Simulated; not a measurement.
# AlBGeH (quartet): one geometry, many settings at distance Al1–H4 = 3.526 Å

What do other methods and options give for AlBGeH (quartet) at this geometry, and how long do they take?

Method: the settings change from run to run; program: unnamed code, Gaussian basis.

20 further runs of the same task are left out: 2 for a mislabelled method, 14 that didn't finish, 4 set aside as unsound or not needed.

**1. What is computed**

The geometry derives from a PBE0/def2-TZVP stationary point (not a proven minimum). One bond is set to the value named and the two fragments are kept rigid. No spin-orbit coupling is included. The filled d shell of Ge may be among the frozen orbitals whatever the setting's name suggests; the logs give the count.

4 atoms, charge 0, spin multiplicity 4.

Atoms are counted from 1 here; the program's logs count them from 0.

Bond lengths: Al1–Ge2 2.450 Å, Al1–B3 2.202 Å, Ge2–B3 2.069 Å. Angles: Ge2–Al1–B3 52.5°, Al1–Ge2–B3 57.6°, Al1–B3–Ge2 69.9°.

**2. CCSD on ROHF/cc-pVDZ**

The input, in.yaml:

```yaml
crystal:
  periodic: [false, false, false]
  atoms:
    - {symbol: Al, position_ang: [0.000000, 0.223110, 1.688662]}
    - {symbol: Ge, position_ang: [0.000000, 0.138456, -0.759674]}
    - {symbol: B, position_ang: [0.000000, -1.568888, 0.409359]}
    - {symbol: H, position_ang: [0.000000, 0.877021, 5.153496]}
basis:
  gaussian: {orbitals: cc-pVDZ}
magnetization: {spin_polarized: false, initial_magnetization: 3}
hamiltonian: {pseudopotentials: {relativity: none}}
correlation: {method: ccsd, electrons: valence}
scf: {lower_state_search: off}
```

Launch:

```
$ dft run in.yaml --threads 1 --pin off --events-out ev --progress --plain --max-ram 2393MiB
```

What it wrote (excerpt; [...] marks lines left out):

```text
Functional definition: HF
  name "HF"
  cite "Fock, Z. Phys. 61, 126 (1930) doi:10.1007/BF01340294"
  parent pbe
[...]
686 factors; integrals over basis functions are off by at most 7.6e-4 eV
[...]
mean field -63736.76574683 eV, -2342.2829388647 hartree, gradient 2.2e-6 eV, S^2 3.750000; 0 other end points of the search recorded, 0 dependent functions left out
15 core orbitals not correlated: weight in the atoms' cores, before any rotation towards them, 1.000 or more for the frozen orbitals, at most 0.000 for the correlated occupied ones
reference -63736.76574683 eV, -2342.2829388647 hartree; 12, 9 occupied and 37, 40 virtual orbitals, 686 factors
second order -6.18148638 eV of doubles, -0.13503890 eV of singles
cycle   1  -6.37057549 eV  change   -5.1e-2 eV  update   1.2e-1
[...]
cycle  18  -6.84270959 eV  change    7.7e-6 eV  update   5.9e-6
Total energy: -63743.60845642 eV, -2342.5344038038 hartree
Checks for a lower state left out: stability, starts, cluster_reference, orbital_swaps, neighbouring_geometries, increment
```

Run time: 2 s. Hardware: 1 thread of Intel Xeon 6975P-C, shared host.

From the report: correlation -6.8427 eV; T1 0.037; largest double amplitude 0.09.

**3. BCCD on ROHF/cc-pVDZ**

Changes to in.yaml since step 2:

```diff
@@ -10,4 +10,3 @@
 magnetization: {spin_polarized: false, initial_magnetization: 3}
-hamiltonian: {pseudopotentials: {relativity: none}}
-correlation: {method: ccsd, electrons: valence}
+correlation: {method: bccd, electrons: outside_noble_gas}
 scf: {lower_state_search: off}
```

The command is unchanged.

What it wrote (excerpt; [...] marks lines left out):

```text
Functional definition: HF
  name "HF"
  cite "Fock, Z. Phys. 61, 126 (1930) doi:10.1007/BF01340294"
  parent pbe
[...]
686 factors; integrals over basis functions are off by at most 7.6e-4 eV
[...]
mean field -63736.76574683 eV, -2342.2829388647 hartree, gradient 2.2e-6 eV, S^2 3.750000; 0 other end points of the search recorded, 0 dependent functions left out
20 core orbitals not correlated: weight in the atoms' cores, before any rotation towards them, 1.000 or more for the frozen orbitals, at most 0.000 for the correlated occupied ones
reference -63736.76574683 eV, -2342.2829388647 hartree; 7, 4 occupied and 37, 40 virtual orbitals, 686 factors
second order -5.65572067 eV of doubles, -0.13406292 eV of singles
cycle   1  -5.94086445 eV  change   -1.5e-1 eV  update   1.2e-1
[...]
cycle  20  -6.33333948 eV  change    5.1e-6 eV  update   1.2e-5
Total energy: -63743.09908632 eV, -2342.5156847977 hartree
Checks for a lower state left out: stability, starts, cluster_reference, orbital_swaps, neighbouring_geometries, increment
```

Wall time 1.9 s (1 thread of Intel Xeon 6975P-C, shared host).

From the report: correlation -6.3333 eV; largest double amplitude 0.09.

**4. HF/cc-pVDZ**

Changes to in.yaml since step 3:

```diff
@@ -10,3 +10,4 @@
 magnetization: {spin_polarized: false, initial_magnetization: 3}
-correlation: {method: bccd, electrons: outside_noble_gas}
-scf: {lower_state_search: off}
+hamiltonian: {xc: hf}
+accuracy: high
+output: {forces: true, orbitals: {seedname: orbitals}}
```

Same command.

What it wrote (excerpt; [...] marks lines left out):

```text
Functional definition: HF
  name "HF"
  cite "Fock, Z. Phys. 61, 126 (1930) doi:10.1007/BF01340294"
  parent pbe
[...]
1334 factors; integrals over basis functions are off by at most 4.4e-9 eV
[...]
mean field -63736.76583450 eV, -2342.2829420863 hartree, gradient 1.6e-8 eV, S^2 3.750000; 5 other end points of the search recorded, 0 dependent functions left out
[...]
reference -63736.76583450 eV, -2342.2829420863 hartree; 27, 24 occupied and 37, 40 virtual orbitals, 1334 factors
Total energy: -63736.76583450 eV, -2342.2829420863 hartree
Atom 0 at     0.000000     0.223110     1.688662 Å, force    -0.000000     0.235688     0.706022 eV/Å
Atom 1 at     0.000000     0.138456    -0.759674 Å, force     0.000000    -2.057810     0.648730 eV/Å
Atom 2 at     0.000000    -1.568888     0.409359 Å, force    -0.000000     1.795991    -1.542141 eV/Å
Atom 3 at     0.000000     0.877021     5.153496 Å, force    -0.000000     0.026131     0.187389 eV/Å
Dipole moment:     0.000000     0.206455     0.264988 e Å
```

It took 8.5 s on 1 thread of Intel Xeon 6975P-C, shared host.

**5. NEVPT2(11,7)/STO-3G**

Changes to in.yaml since step 4:

```diff
@@ -8,6 +8,4 @@
 basis:
-  gaussian: {orbitals: cc-pVDZ}
+  gaussian: {orbitals: STO-3G}
 magnetization: {spin_polarized: false, initial_magnetization: 3}
-hamiltonian: {xc: hf}
-accuracy: high
-output: {forces: true, orbitals: {seedname: orbitals}}
+correlation: {method: sc_nevpt2, electrons: outside_noble_gas, active_space: {window: {electrons: 11, orbitals: 7}}}
```

Same command.

What it wrote (excerpt; [...] marks lines left out):

```text
Functional definition: HF
  name "HF"
  cite "Fock, Z. Phys. 61, 126 (1930) doi:10.1007/BF01340294"
  parent pbe
[...]
342 factors; integrals over basis functions are off by at most 1.1e-4 eV
[...]
mean field -63003.03165536 eV, -2315.3187083459 hartree, gradient 2.8e-6 eV, S^2 3.750000; 18 other end points of the search recorded, 0 dependent functions left out
reference -63003.03165536 eV, -2315.3187083459 hartree; 27, 24 occupied and 6, 9 virtual orbitals, 342 factors
state -63003.03176371 eV, -2315.3187123275 hartree
state -63003.03176371 eV, -2315.3187123275 hartree; corrected -63005.04094856 eV, -2315.3925485089 hartree
state -63003.00289830 eV, -2315.3176515433 hartree
state -63003.00289830 eV, -2315.3176515433 hartree; corrected -63006.30627717 eV, -2315.4390484779 hartree
state -63003.00289830 eV, -2315.3176515433 hartree; corrected -63006.30627717 eV, -2315.4390484779 hartree
state -63002.98973075 eV, -2315.3171676447 hartree
state -63002.98973075 eV, -2315.3171676447 hartree; corrected -63005.13823329 eV, -2315.3961236567 hartree
state -63003.00289830 eV, -2315.3176515433 hartree; corrected -63006.30627717 eV, -2315.4390484779 hartree
the orbitals are reached from a further start. From the first start the search ends at -63003.03176371 eV, -2315.3187123275 hartree
WARN: the results are in doubt because another end's mean lies 0.029 eV lower, and its corrected mean 1.265 eV higher
Total energy: -63006.30627717 eV, -2315.4390484779 hartree
In doubt: another end's mean lies 0.029 eV lower, and its corrected mean 1.265 eV higher
```

Wall time 4.4 s (1 thread of Intel Xeon 6975P-C, shared host).

From the report: 20 determinants; active occupations 2.00, 2.00, 2.00, 2.00, 1.00, 1.00, 1.00. The program marks this result as in doubt; its last lines say why.

**6. MRCISD+Q(5,4)/STO-3G**

Changes to in.yaml since step 5:

```diff
@@ -10,2 +10,2 @@
 magnetization: {spin_polarized: false, initial_magnetization: 3}
-correlation: {method: sc_nevpt2, electrons: outside_noble_gas, active_space: {window: {electrons: 11, orbitals: 7}}}
+correlation: {method: fic_mrcisd_q, electrons: all, active_space: {window: {electrons: 5, orbitals: 4}}}
```

The command is unchanged.

What it wrote:

```text
Functional definition: HF
  name "HF"
  cite "Fock, Z. Phys. 61, 126 (1930) doi:10.1007/BF01340294"
  parent pbe
  exchange = exact_x
  correlation = 0
342 factors; integrals over basis functions are off by at most 1.1e-4 eV
mean field evaluation 1: about -62995.1801 eV, gradient 1.1e1 eV
mean field evaluation 2: about -62995.1954 eV, gradient 1.1e1 eV
mean field evaluation 4: about -63002.6687 eV, gradient 5.3e0 eV
mean field evaluation 8: about -63002.9582 eV, gradient 7.5e-1 eV
mean field evaluation 16: about -63002.9897 eV, gradient 1.4e-5 eV
mean field evaluation 32: about -63003.0138 eV, gradient 1.1e0 eV
mean field evaluation 64: about -63002.9976 eV, gradient 2.6e-3 eV
mean field evaluation 96: about -63002.0599 eV, gradient 1.1e0 eV
mean field evaluation 128: about -63002.9962 eV, gradient 1.3e-2 eV
mean field evaluation 160: about -63002.9837 eV, gradient 3.9e-1 eV
mean field evaluation 192: about -63001.6723 eV, gradient 2.3e-1 eV
mean field evaluation 224: about -62996.9093 eV, gradient 1.0e1 eV
mean field -63003.03165536 eV, -2315.3187083459 hartree, gradient 2.8e-6 eV, S^2 3.750000; 18 other end points of the search recorded, 0 dependent functions left out
reference -63003.03165536 eV, -2315.3187083459 hartree; 27, 24 occupied and 6, 9 virtual orbitals, 342 factors
state -63003.03165536 eV, -2315.3187083459 hartree
contracted CI cycle   1: correlation 0.00000000 eV, 0.0000000000 hartree, residual 1.14e1 eV
contracted CI cycle   2: correlation -3.01362578 eV, -0.1107487047 hartree, residual 3.14e0 eV
contracted CI cycle   3: correlation -3.39521004 eV, -0.1247716677 hartree, residual 1.56e0 eV
contracted CI cycle   4: correlation -3.49831348 eV, -0.1285606492 hartree, residual 1.04e0 eV
contracted CI cycle   5: correlation -3.54238823 eV, -0.1301803664 hartree, residual 6.91e-1 eV
contracted CI cycle   6: correlation -3.55516964 eV, -0.1306500744 hartree, residual 4.07e-1 eV
contracted CI cycle   7: correlation -3.55953155 eV, -0.1308103718 hartree, residual 2.34e-1 eV
contracted CI cycle   8: correlation -3.56095479 eV, -0.1308626748 hartree, residual 1.36e-1 eV
contracted CI cycle   9: correlation -3.56146708 eV, -0.1308815010 hartree, residual 7.26e-2 eV
contracted CI cycle  10: correlation -3.56160635 eV, -0.1308866193 hartree, residual 3.52e-2 eV
contracted CI cycle  11: correlation -3.56163721 eV, -0.1308877532 hartree, residual 2.01e-2 eV
contracted CI cycle  12: correlation -3.56164606 eV, -0.1308880787 hartree, residual 9.65e-3 eV
contracted CI cycle  13: correlation -3.56164845 eV, -0.1308881663 hartree, residual 4.95e-3 eV
contracted CI cycle  14: correlation -3.56164904 eV, -0.1308881882 hartree, residual 2.41e-3 eV
contracted CI cycle  15: correlation -3.56164920 eV, -0.1308881941 hartree, residual 1.30e-3 eV
state -63003.03165536 eV, -2315.3187083459 hartree; corrected -63007.50477822 eV, -2315.4830925791 hartree
state -63002.99537517 eV, -2315.3173750734 hartree
contracted CI cycle   1: correlation 0.00000000 eV, 0.0000000000 hartree, residual 1.29e1 eV
contracted CI cycle   2: correlation -3.73862242 eV, -0.1373918399 hartree, residual 3.31e0 eV
contracted CI cycle   3: correlation -4.12930424 eV, -0.1517491317 hartree, residual 1.43e0 eV
contracted CI cycle   4: correlation -4.19343651 eV, -0.1541059495 hartree, residual 5.80e-1 eV
contracted CI cycle   5: correlation -4.20675517 eV, -0.1545954010 hartree, residual 2.99e-1 eV
contracted CI cycle   6: correlation -4.20912921 eV, -0.1546826452 hartree, residual 1.54e-1 eV
contracted CI cycle   7: correlation -4.20975052 eV, -0.1547054781 hartree, residual 7.38e-2 eV
contracted CI cycle   8: correlation -4.20988936 eV, -0.1547105806 hartree, residual 4.05e-2 eV
contracted CI cycle   9: correlation -4.20992632 eV, -0.1547119386 hartree, residual 1.95e-2 eV
contracted CI cycle  10: correlation -4.20993787 eV, -0.1547123630 hartree, residual 1.00e-2 eV
contracted CI cycle  11: correlation -4.20994103 eV, -0.1547124792 hartree, residual 5.40e-3 eV
contracted CI cycle  12: correlation -4.20994169 eV, -0.1547125035 hartree, residual 2.99e-3 eV
state -63002.99537517 eV, -2315.3173750734 hartree; corrected -63007.91959664 eV, -2315.4983368748 hartree
state -63002.99537517 eV, -2315.3173750734 hartree; corrected -63007.91959664 eV, -2315.4983368748 hartree
state -63002.98967434 eV, -2315.3171655719 hartree
contracted CI cycle   1: correlation 0.00000000 eV, 0.0000000000 hartree, residual 1.17e1 eV
contracted CI cycle   2: correlation -3.19202071 eV, -0.1173045973 hartree, residual 3.03e0 eV
contracted CI cycle   3: correlation -3.49731143 eV, -0.1285238245 hartree, residual 1.20e0 eV
contracted CI cycle   4: correlation -3.54432486 eV, -0.1302515362 hartree, residual 6.87e-1 eV
contracted CI cycle   5: correlation -3.55651279 eV, -0.1306994344 hartree, residual 3.65e-1 eV
contracted CI cycle   6: correlation -3.56039291 eV, -0.1308420261 hartree, residual 2.26e-1 eV
contracted CI cycle   7: correlation -3.56157721 eV, -0.1308855485 hartree, residual 1.24e-1 eV
contracted CI cycle   8: correlation -3.56196705 eV, -0.1308998747 hartree, residual 6.51e-2 eV
contracted CI cycle   9: correlation -3.56208468 eV, -0.1309041976 hartree, residual 3.99e-2 eV
contracted CI cycle  10: correlation -3.56212330 eV, -0.1309056169 hartree, residual 2.08e-2 eV
contracted CI cycle  11: correlation -3.56213361 eV, -0.1309059957 hartree, residual 1.13e-2 eV
contracted CI cycle  12: correlation -3.56213630 eV, -0.1309060947 hartree, residual 5.34e-3 eV
contracted CI cycle  13: correlation -3.56213704 eV, -0.1309061218 hartree, residual 2.82e-3 eV
state -63002.98967434 eV, -2315.3171655719 hartree; corrected -63007.14843242 eV, -2315.4699971123 hartree
state -63002.99537517 eV, -2315.3173750734 hartree; corrected -63007.91959664 eV, -2315.4983368748 hartree
the orbitals are reached from a further start. From the first start the search ends at -63003.03165536 eV, -2315.3187083459 hartree
WARN: 1 active orbitals are nearly empty or full. The corrections depend on them more than the energy does, and are more stable in an active space without them
WARN: the results are in doubt because another end's mean lies 0.036 eV lower, and its corrected mean 0.415 eV higher
Total energy: -63007.91959664 eV, -2315.4983368748 hartree
In doubt: another end's mean lies 0.036 eV lower, and its corrected mean 0.415 eV higher
```

Run time: 6 s. Hardware: 1 thread of Intel Xeon 6975P-C, shared host.

From the report: 1 determinant; active occupations 2.00, 1.00, 1.00, 1.00. Mind the lines of doubt at the end of the log.

(Part 1 of 2 ends here.)
